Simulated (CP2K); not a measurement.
Runs of CP2K 2026.2 on Si. The structure is tetragonal, space group I4_1/amd (No. 141). The conventional cell has a = 4.743 Å, b = 4.743 Å, c = 2.659 Å, α = 90.00°, β = 90.00°, γ = 90.00°. Si (site symmetry -4m2) has 6 Si at 2.46 to 2.66 Å as nearest neighbours. This isn't the form of Si at room conditions, which is diamond.

```csv
level,cutoff radius of the dispersion sum (A),cutoff of the non-local correlation (Ry),gap on the mesh (eV),pressure (GPa)
PBE+D4,20,-,none,-1.7
PBE,-,-,none,2.5
PBE+rVV10,-,300,none,(a)
PBE+D3(BJ)+ATM,20,-,none,-1.6
PBE+D3,20,-,none,0.6
PBE+D3(BJ),20,-,none,-1.9
PBE+D2,20,-,none,(b)
```

Alike in all rows: task single point; potentials or basis POTENTIAL_UZH Si GTH-PBE-q4; TZVP-MOLOPT-PBE-GTH basis; no spin polarisation; cell as given; k mesh 11 × 11 × 11; smearing fermi-dirac 0.05 eV.

Q: Fill in the values left out.

A: (a) 2.4; (b) 0.3.

Caveats: the basis of atomic orbitals isn't converged, which shifts pressures, moduli and gaps; pairwise dispersion overbinds metals, which lowers pressure and volume (some runs).

A gap of «none» marks a metal or a gap under the smearing width.

Time and hardware: 7 timed runs behind this (inputs of 2 atoms) needed 53 to 81 s of wall time each (median 54 s), on one thread of Arm Neoverse V1. Of these: PBE+D4 single point, 53 s; PBE+D2 single point, 54 s; PBE single point, 55 s; PBE+D3 single point, 56 s. The times give a sense of scale, and aren't a controlled comparison. The hosts were shared with other jobs.
